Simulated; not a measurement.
# Te2Mo: other elements on the same sites, part 2 of 3

Aim: put other elements on the sites of Te2Mo (Mo → Nb), relax each crystal within the symmetry of the start, and see how size, gap and stability follow.

DFT PBE, scalar-relativistic, plane waves, PAW. The steps go on from the part before.

## (4) A loose first relaxation (NbTe2)

The input, input.yaml:

```yaml
crystal:
  lattice:
    - [6.4685562788, 0.0, 0.0027022543]
    - [0.0, 3.5224146616, 0.0]
    - [-0.0718160248, 0.0, 36.7436532863]
  atoms:
    - { symbol: Te, position: [0.0775788796, 0.75, 0.4427981955] }
    - { symbol: Te, position: [0.9224211204, 0.25, 0.5572018045] }
    - { symbol: Te, position: [0.5697103114, 0.25, 0.4591075366] }
    - { symbol: Te, position: [0.4302896886, 0.75, 0.5408924634] }
    - { symbol: Nb, position: [0.8193229189, 0.75, 0.5026976278] }
    - { symbol: Nb, position: [0.1806770811, 0.25, 0.4973023722] }
basis:
  ecutwfc: 420
kpoints:
  mp_grid: { grid: [4, 6, 1] }
hamiltonian:
  xc: pbe
scf:
  occupations: { method: gaussian, width: 0.1 }
output:
  forces: true
  stress: true
  eigenvalues: true
relax:
  adjacent_minimum: "off"
  f_tol: 0.05
  max_steps: 60
  cell: { stress_tol: 0.5 }
```

Run with:

```sh
dft run input.yaml --threads 1 --pin off --max-ram 2560MiB --backend cpu --events-out ev --progress --plain --runs-dir out
```

What it wrote:

```text
Warning: RAYON_NUM_THREADS=1 ignored (pool sized by the plan → 1); use --threads N
Engine: dft, x86_64-unknown-linux-gnu
Pseudopotentials: kind: paw
Pseudopotential: Te, paw, valence charge 16, recommended cutoff 420 eV (normal), Te.paw
Pseudopotential: Nb, paw, valence charge 13, recommended cutoff 420 eV (normal), Nb.paw
Functional definition: PBE
  parameter kappa = 0.804
  parameter beta = 0.06672455060314922
  exchange = pbe_x(kappa = kappa, mu = beta*pi^2/3)
  correlation = pbe_c(beta = beta)
Crystal: 6 atoms, lattice volume = 837.203 Å³
Basis set: ecut = 420 eV, 16317 PW (Γ), exchange–correlation on 90×48×500 points (8 copies of the dense FFT grid, shifted against one another)
Bands: 54, of which v1, the nominal top of the filled ones, is band 45 counted from 1 (44 counted from 0)
Symmetry: 4 space group operations
Space group: P21/m (ITA 11), of the structure as read, at distance tolerance 9.4e-5 Å
k-points: 12 of 24
Non-local potential: Te, projectors of the file, l = 0: 2, l = 1: 2, l = 2: 2, l = 3: 2
Non-local potential: Nb, projectors of the file, l = 0: 3, l = 1: 2, l = 2: 2, l = 3: 1
PAW form: soft (Blöchl's): semilocal exchange-correlation on the pseudo side does not see the compensation charge
PAW one-centre angular grid: Te, 590 points (default); XC on 64 Gauss nodes
PAW one-centre angular grid: Nb, 590 points (default); XC on 64 Gauss nodes
Initial density: superposition of atomic densities (neutral atoms: chi_scale 0, normalization atom), corrected by the library's trained network
Initial wavefunctions: pseudopotential atomic-orbital guess
Functional: x = pbe(κ = 0.804, μ = 0.2195149727645171), c = pbe(β = 0.06672455060314922)
SCF iter   1: F=—  HF=-37026.608145 eV  |F-HF|=—  |Δ(HF+E_count)|=         —  Δρ=2.80e-3  dr2=6.72e-2  ethr=1.77e-3  ⟨swp⟩=9.4  Hψ=2794  notcnv=0
preconditioner: auto → LDOS  [metal: Δε(μ)=0.052 eV  Ē_g=6.816 eV  σ=0.100 eV  W_gap=0.28  n_scr=74 (ndim 8)  ℏωp=7.5 eV  f_vac=0.785  D(μ)=4.38/eV (n_scr^D=12)  β→1.0]
SCF iter   2: F=—  HF=-37026.611661 eV  |F-HF|=—  |Δ(HF+E_count)|=   3.52e-3  Δρ=1.44e-3  dr2=3.28e-2  ethr=7.47e-5  ⟨swp⟩=2.1  Hψ=1351  notcnv=0  defer=26
SCF iter   3: F=—  HF=-37026.603975 eV  |F-HF|=—  |Δ(HF+E_count)|=   7.69e-3  Δρ=4.31e-4  dr2=2.47e-3  ethr=3.65e-5  ⟨swp⟩=2.0  Hψ=1191  notcnv=0  defer=26
SCF iter   4: F=—  HF=-37026.603503 eV  |F-HF|=—  |Δ(HF+E_count)|=   4.72e-4  Δρ=8.85e-5  dr2=6.93e-5  ethr=2.75e-6  ⟨swp⟩=2.9  Hψ=1120  notcnv=0  defer=26
SCF iter   5: F=—  HF=-37026.603383 eV  |F-HF|=—  |Δ(HF+E_count)|=   1.20e-4  Δρ=2.39e-5  dr2=1.06e-5  ethr=7.70e-8  ⟨swp⟩=3.2  Hψ=1463  notcnv=0  defer=19
SCF iter   6: F=—  HF=-37026.603386 eV  |F-HF|=—  |Δ(HF+E_count)|=   3.64e-6  Δρ=9.14e-6  dr2=8.47e-7  ethr=1.17e-8  ⟨swp⟩=2.8  Hψ=1088  notcnv=0  defer=19
iter 7 did not close the SCF: its close was put off until two iterations running show no level that it waits for move by more than its bar (scf_convergence_deferred on its scf_iter line)
SCF iter   7: F=-37026.603388 eV  HF=-37026.603388 eV  |F-HF|=1.25e-7  |Δ(HF+E_count)|=   1.18e-6  Δρ=2.39e-6  dr2=8.11e-8  ethr=1.11e-10  ⟨swp⟩=15.0  Hψ=3000  notcnv=0
iter 8 did not close the SCF: its close was put off until two iterations running show no level that it waits for move by more than its bar (scf_convergence_deferred on its scf_iter line)
SCF iter   8: F=-37026.603388 eV  HF=-37026.603388 eV  |F-HF|=6.50e-8  |Δ(HF+E_count)|=   1.10e-7  Δρ=7.98e-7  dr2=4.44e-9  ethr=9.02e-11  ⟨swp⟩=3.1  Hψ=2396  notcnv=0
SCF iter   9: F=-37026.603388 eV  HF=-37026.603388 eV  |F-HF|=8.79e-9  |Δ(HF+E_count)|=   5.79e-8  Δρ=2.01e-7  dr2=2.64e-10  ethr=4.94e-12  ⟨swp⟩=2.1  Hψ=1960  notcnv=0
SCF 1 converged in 9 iterations: F = -37026.603388 eV  dr2 = 2.64e-10
relax step   1: F+E_penalty+E_count = -37026.60338780 eV  Δ(F+E_penalty+E_count) = +0.000e0 eV  max|allowed force component| = 9.045e-1 eV/Å  Δτ_max = 0.0000 Å  P = +0.609 GPa  Ω = 837.203 Å³  (9 SCF iters, dr2 threshold 1.00e-7 eV, accepted)
Crystal: 6 atoms, lattice volume = 856.373 Å³
Basis set: ecut = 420 eV, 16771 PW (Γ), exchange–correlation on 90×48×500 points (8 copies of the dense FFT grid, shifted against one another)
Initial density: handed on by an earlier stage of this run
Initial wavefunctions: those handed on with the density
iter 1 solved again at ethr=2.17e-3 eV; its pass at ethr=3.10e-3 eV (dr2=1.96e0 eV) is discarded
SCF iter   1: F=—  HF=-37026.820592 eV  |F-HF|=—  |Δ(HF+E_count)|=         —  Δρ=8.38e-3  dr2=1.95e0  ethr=2.17e-3  ⟨swp⟩=1.0  Hψ=3844  notcnv=0
preconditioner: auto → LDOS  [metal: Δε(μ)=0.098 eV  Ē_g=6.592 eV  σ=0.100 eV  W_gap=0.48  n_scr=70 (ndim 8)  ℏωp=7.4 eV  f_vac=0.776  D(μ)=4.99/eV (n_scr^D=22)  β→1.0]
SCF iter   2: F=—  HF=-37026.635366 eV  |F-HF|=—  |Δ(HF+E_count)|=   1.85e-1  Δρ=4.70e-3  dr2=3.61e-1  ethr=2.17e-3  ⟨swp⟩=3.0  Hψ=996  notcnv=0
SCF iter   3: F=—  HF=-37026.588270 eV  |F-HF|=—  |Δ(HF+E_count)|=   4.71e-2  Δρ=1.35e-3  dr2=5.07e-2  ethr=4.01e-4  ⟨swp⟩=2.5  Hψ=1003  notcnv=0  defer=33
SCF iter   4: F=—  HF=-37026.582984 eV  |F-HF|=—  |Δ(HF+E_count)|=   5.29e-3  Δρ=4.11e-4  dr2=3.21e-3  ethr=5.63e-5  ⟨swp⟩=2.1  Hψ=800  notcnv=0  defer=33
SCF iter   5: F=—  HF=-37026.582563 eV  |F-HF|=—  |Δ(HF+E_count)|=   4.21e-4  Δρ=1.15e-4  dr2=1.40e-4  ethr=3.56e-6  ⟨swp⟩=2.2  Hψ=1112  notcnv=0  defer=33
SCF iter   6: F=—  HF=-37026.582354 eV  |F-HF|=—  |Δ(HF+E_count)|=   2.08e-4  Δρ=3.42e-5  dr2=1.24e-5  ethr=1.56e-7  ⟨swp⟩=2.5  Hψ=1162  notcnv=0  defer=33
SCF iter   7: F=—  HF=-37026.582366 eV  |F-HF|=—  |Δ(HF+E_count)|=   1.19e-5  Δρ=1.00e-5  dr2=9.82e-7  ethr=1.38e-8  ⟨swp⟩=2.0  Hψ=772  notcnv=0  defer=33
iter 8 did not close the SCF: its close was put off until two iterations running show no level that it waits for move by more than its bar (scf_convergence_deferred on its scf_iter line)
SCF iter   8: F=-37026.582368 eV  HF=-37026.582368 eV  |F-HF|=2.17e-8  |Δ(HF+E_count)|=   1.28e-6  Δρ=2.99e-6  dr2=1.75e-7  ethr=6.67e-10  ⟨swp⟩=12.6  Hψ=2859  notcnv=0
iter 9 did not close the SCF: its close was put off until two iterations running show no level that it waits for move by more than its bar (scf_convergence_deferred on its scf_iter line)
SCF iter   9: F=-37026.582368 eV  HF=-37026.582368 eV  |F-HF|=6.57e-8  |Δ(HF+E_count)|=   7.04e-8  Δρ=8.73e-7  dr2=5.95e-9  ethr=1.95e-10  ⟨swp⟩=2.1  Hψ=2247  notcnv=0
SCF iter  10: F=-37026.582368 eV  HF=-37026.582368 eV  |F-HF|=1.45e-8  |Δ(HF+E_count)|=   5.30e-8  Δρ=2.75e-7  dr2=7.20e-10  ethr=6.61e-12  ⟨swp⟩=1.0  Hψ=1708  notcnv=0
SCF 2 converged in 10 iterations: F = -37026.582368 eV  dr2 = 7.20e-10
relax step   2: F+E_penalty+E_count = -37026.58236780 eV  Δ(F+E_penalty+E_count) = +2.102e-2 eV  max|allowed force component| = 1.270e0 eV/Å  Δτ_max = 0.1691 Å  P = -0.774 GPa  Ω = 856.373 Å³  energy of the carried Pulay correction = -6.218e-4 eV  (10 SCF iters, dr2 threshold 6.00e-7 eV, rejected (line search))
Crystal: 6 atoms, lattice volume = 845.626 Å³
Basis set: ecut = 420 eV, 16461 PW (Γ), exchange–correlation on 90×48×500 points (8 copies of the dense FFT grid, shifted against one another)
iter 1 solved again at ethr=5.06e-4 eV; its pass at ethr=3.10e-3 eV (dr2=4.56e-1 eV) is discarded
SCF iter   1: F=—  HF=-37026.859276 eV  |F-HF|=—  |Δ(HF+E_count)|=         —  Δρ=4.21e-3  dr2=4.59e-1  ethr=5.06e-4  ⟨swp⟩=1.0  Hψ=3645  notcnv=0
preconditioner: auto → LDOS  [metal: Δε(μ)=0.070 eV  Ē_g=6.591 eV  σ=0.100 eV  W_gap=0.38  n_scr=72 (ndim 8)  ℏωp=7.4 eV  f_vac=0.781  D(μ)=4.16/eV (n_scr^D=10)  β→1.0]
SCF iter   2: F=—  HF=-37026.816824 eV  |F-HF|=—  |Δ(HF+E_count)|=   4.25e-2  Δρ=2.24e-3  dr2=7.76e-2  ethr=5.06e-4  ⟨swp⟩=2.8  Hψ=953  notcnv=0
SCF iter   3: F=—  HF=-37026.806479 eV  |F-HF|=—  |Δ(HF+E_count)|=   1.03e-2  Δρ=7.56e-4  dr2=1.31e-2  ethr=8.63e-5  ⟨swp⟩=2.0  Hψ=1113  notcnv=0  defer=2
SCF iter   4: F=—  HF=-37026.804704 eV  |F-HF|=—  |Δ(HF+E_count)|=   1.77e-3  Δρ=2.10e-4  dr2=1.08e-3  ethr=1.45e-5  ⟨swp⟩=2.9  Hψ=1266  notcnv=0  defer=2
SCF iter   5: F=—  HF=-37026.804581 eV  |F-HF|=—  |Δ(HF+E_count)|=   1.24e-4  Δρ=5.31e-5  dr2=5.60e-5  ethr=1.20e-6  ⟨swp⟩=2.2  Hψ=811  notcnv=0  defer=2
SCF iter   6: F=—  HF=-37026.804562 eV  |F-HF|=—  |Δ(HF+E_count)|=   1.89e-5  Δρ=1.61e-5  dr2=3.22e-6  ethr=6.23e-8  ⟨swp⟩=2.0  Hψ=823  notcnv=0  defer=2
SCF iter   7: F=—  HF=-37026.804440 eV  |F-HF|=—  |Δ(HF+E_count)|=   1.22e-4  Δρ=4.64e-6  dr2=3.62e-7  ethr=3.58e-9  ⟨swp⟩=2.8  Hψ=1224  notcnv=0  defer=2
SCF iter   8: F=—  HF=-37026.804440 eV  |F-HF|=—  |Δ(HF+E_count)|=   4.73e-7  Δρ=1.64e-6  dr2=2.33e-8  ethr=4.03e-10  ⟨swp⟩=2.1  Hψ=1099  notcnv=0  defer=2
iter 9 did not close the SCF: its close was put off until two iterations running show no level that it waits for move by more than its bar (scf_convergence_deferred on its scf_iter line)
SCF iter   9: F=-37026.804440 eV  HF=-37026.804440 eV  |F-HF|=1.99e-8  |Δ(HF+E_count)|=   9.86e-8  Δρ=5.36e-7  dr2=2.97e-9  ethr=6.67e-12  ⟨swp⟩=10.8  Hψ=2792  notcnv=0
iter 10 did not close the SCF: its close was put off until two iterations running show no level that it waits for move by more than its bar (scf_convergence_deferred on its scf_iter line)
SCF iter  10: F=-37026.804440 eV  HF=-37026.804440 eV  |F-HF|=5.69e-9  |Δ(HF+E_count)|=   1.54e-8  Δρ=1.68e-7  dr2=2.80e-10  ethr=3.31e-12  ⟨swp⟩=2.3  Hψ=2413  notcnv=0
SCF iter  11: F=-37026.804440 eV  HF=-37026.804440 eV  |F-HF|=1.45e-9  |Δ(HF+E_count)|=   4.52e-9  Δρ=4.65e-8  dr2=1.56e-11  ethr=1.00e-12  ⟨swp⟩=1.8  Hψ=1811  notcnv=0
SCF 3 converged in 11 iterations: F = -37026.804440 eV  dr2 = 1.56e-11
relax step   3: F+E_penalty+E_count = -37026.80444041 eV  Δ(F+E_penalty+E_count) = -2.011e-1 eV  max|allowed force component| = 2.360e-1 eV/Å  Δτ_max = 0.0824 Å  P = -0.038 GPa  Ω = 845.626 Å³  energy of the carried Pulay correction = -2.750e-4 eV  (11 SCF iters, accepted)
[... 12 lines left out ...]
relax step   4: F+E_penalty+E_count = -37026.84911589 eV  Δ(F+E_penalty+E_count) = -4.468e-2 eV  max|allowed force component| = 2.850e-1 eV/Å  Δτ_max = 0.0974 Å  P = -0.164 GPa  Ω = 835.730 Å³  energy of the carried Pulay correction = +4.834e-5 eV  (7 SCF iters, dr2 threshold 6.00e-7 eV, accepted)
[... 11 lines left out ...]
relax step   5: F+E_penalty+E_count = -37026.86675170 eV  Δ(F+E_penalty+E_count) = -1.764e-2 eV  max|allowed force component| = 4.148e-2 eV/Å  Δτ_max = 0.0376 Å  P = -0.038 GPa  Ω = 837.481 Å³  energy of the carried Pulay correction = -9.124e-6 eV  (6 SCF iters, dr2 threshold 6.00e-7 eV, accepted)
Initial wavefunctions: pseudopotential atomic-orbital guess (no wavefunctions were taken with the density)
iter 1 solved again at ethr=5.00e-7 eV; its pass at ethr=3.10e-3 eV (dr2=4.50e-4 eV) is discarded
SCF iter   1: F=—  HF=-37026.863171 eV  |F-HF|=—  |Δ(HF+E_count)|=         —  Δρ=8.18e-5  dr2=1.56e-6  ethr=5.00e-7  ⟨swp⟩=4.0  Hψ=4385  notcnv=0
preconditioner: auto → LDOS  [metal: Δε(μ)=0.078 eV  Ē_g=6.682 eV  σ=0.100 eV  W_gap=0.41  n_scr=70 (ndim 8)  ℏωp=7.5 eV  f_vac=0.780  D(μ)=3.56/eV (n_scr^D=10)  β→1.0]
SCF iter   2: F=—  HF=-37026.866750 eV  |F-HF|=—  |Δ(HF+E_count)|=   3.58e-3  Δρ=2.71e-6  dr2=8.24e-8  ethr=1.73e-9  ⟨swp⟩=3.2  Hψ=1367  notcnv=0
SCF iter   3: F=—  HF=-37026.866750 eV  |F-HF|=—  |Δ(HF+E_count)|=   2.63e-7  Δρ=1.52e-6  dr2=4.31e-8  ethr=6.67e-12  ⟨swp⟩=12.4  Hψ=3347  notcnv=0
SCF iter   4: F=-37026.866750 eV  HF=-37026.866750 eV  |F-HF|=6.53e-8  |Δ(HF+E_count)|=   2.58e-7  Δρ=4.90e-7  dr2=1.87e-9  ethr=6.67e-12  ⟨swp⟩=3.2  Hψ=2588  notcnv=0
SCF 6 converged in 4 iterations: F = -37026.866750 eV  dr2 = 1.87e-9
relax step   6: F+E_penalty+E_count = -37026.86675042 eV  Δ(F+E_penalty+E_count) = +1.271e-6 eV  max|allowed force component| = 4.141e-2 eV/Å  Δτ_max = 0.0000 Å  P = -0.039 GPa  Ω = 837.481 Å³  stress off target by 6.09e-2 GPa  SCF on the basis re-selected at this cell (its energy is not comparable with the rows above)  (4 SCF iters)
basis re-selected at this cell: Δ(F+E_penalty+E_count) = +1.271e-6 eV, ΔP = -0.000 GPa vs the last step (what re-selecting the basis moved, of the pressure what is left beyond the Pulay correction that the steps carried, after the strain that the cell walked since its last selection, with what the two solves' SCF thresholds leave and, on support functions, any second-order correction that the steps lacked; it is no measure of the basis error at this ecutwfc). This SCF's stress stands 6.09e-2 GPa from its target on what of the cell is left free (relax.cell.stress_tol is 5.00e-1 GPa) and its largest allowed force component is 4.14e-2 eV/Å (relax.f_tol is 5.00e-2 eV/Å): within both
SCF converged after 4 iterations
Free energy (F): -37026.866750 eV
Harris-Foulkes:  -37026.866750 eV  (|F-HF|=6.53e-8)
Internal energy: -37026.848956 eV  (E = F + TS)
E sigma→0 (E₀):  -37026.857853 eV
Entropy (-TS):   -0.017795 eV (-2.966 meV/atom)
Fermi energy:    -1.865689 eV
--- Per-component energies (eV) ---
  E_band       = -2353.976232
  E_kinetic    = 1508.024219
  E_local      = -146472.178714  (includes V_loc(G=0)·N_el)
  E_nonlocal   = -1000.873419
  E_hartree    = 73093.852707
  E_xc         = -847.022021
  E_vxc        = -840.854696  (∫ρ·V_xc dr)
  E_paw        = -24796.941553  (= ΣΔE_a)
  E_vpaw       = -1735.798308  (= ΣTr[D̂ρ^β])
  E_aug_tail   = -0.000696  (compensation charges beyond the density's cutoff)
  E_ewald      = 61488.290519
  E_smearing   = -0.017795  (= −TS)
  E_closure    = 0.000000  (closes the sum)
  Σ components = -37026.866750   (vs F -37026.866750, Δ=0.00e0)
--- Forces (eV/Å), atoms counted from 1 ---
  atom   1  Te    -0.00083504     0.00000000     0.04141136
  atom   2  Te     0.00083504    -0.00000000    -0.04141136
  atom   3  Te    -0.01617580     0.00000000     0.01440772
  atom   4  Te     0.01617580    -0.00000000    -0.01440772
  atom   5  Nb    -0.01248194     0.00000000     0.03287840
  atom   6  Nb     0.01248194    -0.00000000    -0.03287840
  max |Σ_I F_I| component: 6.94e-18 eV/Å
--- Stress (GPa, compression-positive) ---
       -0.054996       0.000000       0.010585
        0.000000      -0.018628      -0.000000
        0.010585      -0.000000      -0.041901
  P = ⅓ Tr σ = -0.0385 GPa (-0.385 kbar)
--- Band table (eV; the first three rows and the last of 12) ---
  k-point 0: bands = ["-56.6830", "-56.6461", "-38.3304", "-38.3295", "-38.3053", "-38.3050", "-38.2720", "-38.2709", "-38.2267", "-38.2232", "-38.2145", "-38.2138", "-38.2113", "-38.2107", "-38.1872", "-38.1867", "-38.1514", "-38.1483", "-38.0819", "-38.0813", "-38.0716", "-38.0694", "-32.8884", "-32.7692", "-32.7276", "-32.7003", "-32.6366", "-32.5956", "-13.9783", "-13.2399", "-12.5073", "-12.4881", "-6.7999", "-6.2593", "-5.8998", "-4.9815", "-4.0860", "-3.4218", "-3.1530", "-2.8941", "-2.7549", "-2.6966", "-2.0918", "-1.5030", "-1.0367", "-0.8641", "-0.7218", "0.1001", "0.4352", "0.9718", "1.0334", "1.6651", "2.2809", "2.3335"]
  k-point 1: bands = ["-56.6775", "-56.6455", "-38.3233", "-38.3224", "-38.3072", "-38.3070", "-38.2741", "-38.2731", "-38.2264", "-38.2233", "-38.2115", "-38.2110", "-38.2066", "-38.2061", "-38.1892", "-38.1888", "-38.1532", "-38.1505", "-38.0818", "-38.0813", "-38.0711", "-38.0692", "-32.8772", "-32.7841", "-32.7557", "-32.6970", "-32.6758", "-32.5944", "-13.6644", "-13.0284", "-12.3261", "-12.2756", "-6.4471", "-5.9130", "-5.7094", "-4.8319", "-4.1788", "-4.0331", "-3.5784", "-3.5214", "-3.0794", "-2.6471", "-2.3957", "-1.7771", "-1.6849", "-1.6146", "-1.0295", "-0.2473", "0.6833", "0.8757", "1.0487", "1.1282", "1.3922", "1.8049"]
  k-point 2: bands = ["-56.6647", "-56.6462", "-38.3116", "-38.3111", "-38.3086", "-38.3085", "-38.2783", "-38.2777", "-38.2255", "-38.2237", "-38.2104", "-38.2100", "-38.1935", "-38.1933", "-38.1922", "-38.1918", "-38.1566", "-38.1551", "-38.0815", "-38.0812", "-38.0700", "-38.0689", "-32.8866", "-32.8781", "-32.7278", "-32.7112", "-32.6935", "-32.6177", "-12.8251", "-12.4909", "-11.9908", "-11.7930", "-5.7927", "-5.7858", "-5.6339", "-5.0443", "-4.9992", "-4.5606", "-4.4608", "-4.2374", "-4.1088", "-3.2230", "-3.0204", "-2.5550", "-2.0360", "-2.0341", "-0.2290", "0.0598", "0.2011", "0.7792", "1.0795", "1.1885", "1.9097", "2.0639"]
  k-point 11: bands = ["-56.6524", "-56.6524", "-38.3133", "-38.3133", "-38.3019", "-38.3019", "-38.2802", "-38.2802", "-38.2244", "-38.2244", "-38.2105", "-38.2105", "-38.1944", "-38.1944", "-38.1851", "-38.1851", "-38.1579", "-38.1579", "-38.0813", "-38.0813", "-38.0689", "-38.0689", "-32.9247", "-32.9247", "-32.7028", "-32.7028", "-32.6617", "-32.6617", "-12.1042", "-12.1042", "-11.7308", "-11.7308", "-6.9181", "-6.9181", "-5.9400", "-5.9400", "-4.5657", "-4.5657", "-3.7308", "-3.7308", "-3.3867", "-3.3867", "-2.9044", "-2.9044", "-2.1514", "-2.1514", "0.4872", "0.4872", "0.6198", "0.6198", "1.3475", "1.3475", "2.3102", "2.3102"]
--- Relaxed structure (5 steps of the walk, 4 accepted, 1 SCFs on fresh bases) ---
  F+E_penalty+E_count = -37026.86675042 eV   max|allowed force component| = 4.141e-2 eV/Å   (the final SCF, on the basis selected at the relaxed cell)
  cell:  # Å, volume = 837.4807 Å³
    - [6.662891360634099, -1.4855373186842004e-20, 0.002635351646851261]
    - [-8.60170406012502e-21, 3.4154581557881567, 1.226317778319151e-18]
    - [-0.07437769415366992, 1.2792364708449435e-17, 36.80126497523416]
  atoms:
    - { symbol: Te, position: [0.07081758756618131, 0.7500000000000001, 0.4425858611270653] }
    - { symbol: Te, position: [0.9291824124338188, 0.25, 0.5574141388729346] }
    - { symbol: Te, position: [0.5743424833073456, 0.25, 0.45525766213128754] }
    - { symbol: Te, position: [0.42565751669265434, 0.7500000000000001, 0.5447423378687125] }
    - { symbol: Nb, position: [0.8035353897826079, 0.7500000000000001, 0.5014895828433923] }
    - { symbol: Nb, position: [0.1964646102173921, 0.25, 0.4985104171566078] }
```

Run time: 4.2 min. Hardware: 1 thread of Intel Xeon at 2.70GHz, shared host; peak memory 1 GiB.

Relaxation path:

| step | E - E(step 1) (eV/cell) | largest force component (eV/Å) | pressure (GPa) | volume (Å³) |
| --- | --- | --- | --- | --- |
| 1 | 0.0000 | 0.9045 | 0.61 | 837.20 |
| 2 | 0.0210 | 1.2697 | -0.77 | 856.37 |
| 3 | -0.2011 | 0.2360 | -0.04 | 845.63 |
| 4 | -0.2457 | 0.2850 | -0.16 | 835.73 |
| 5 | -0.2634 | 0.0415 | -0.04 | 837.48 |
| 6 | -0.2634 | 0.0414 | -0.04 | 837.48 |

Step 1 is the start. Step 6 repeats the geometry before it on a plane-wave basis chosen anew for that cell, so its energy need not be comparable with the rows above. Step 2 was tried and not accepted.

|  | before | after | change |
| --- | --- | --- | --- |
| a (Å) | 6.469 | 6.663 | +3.0 % |
| b (Å) | 3.522 | 3.415 | -3.0 % |
| c (Å) | 36.744 | 36.801 | +0.2 % |
| volume (Å³/atom) | 139.53 | 139.58 | 0.0 % |
| shortest distance (Å) | 2.748 | 2.801 | +1.9 % |
| space group (0.01 Å) | P2_1/m | P2_1/m | same |

The run keeps the 4 symmetry operations of the start, so it could not have lowered the symmetry.

(Continued in part 3 of 3.)
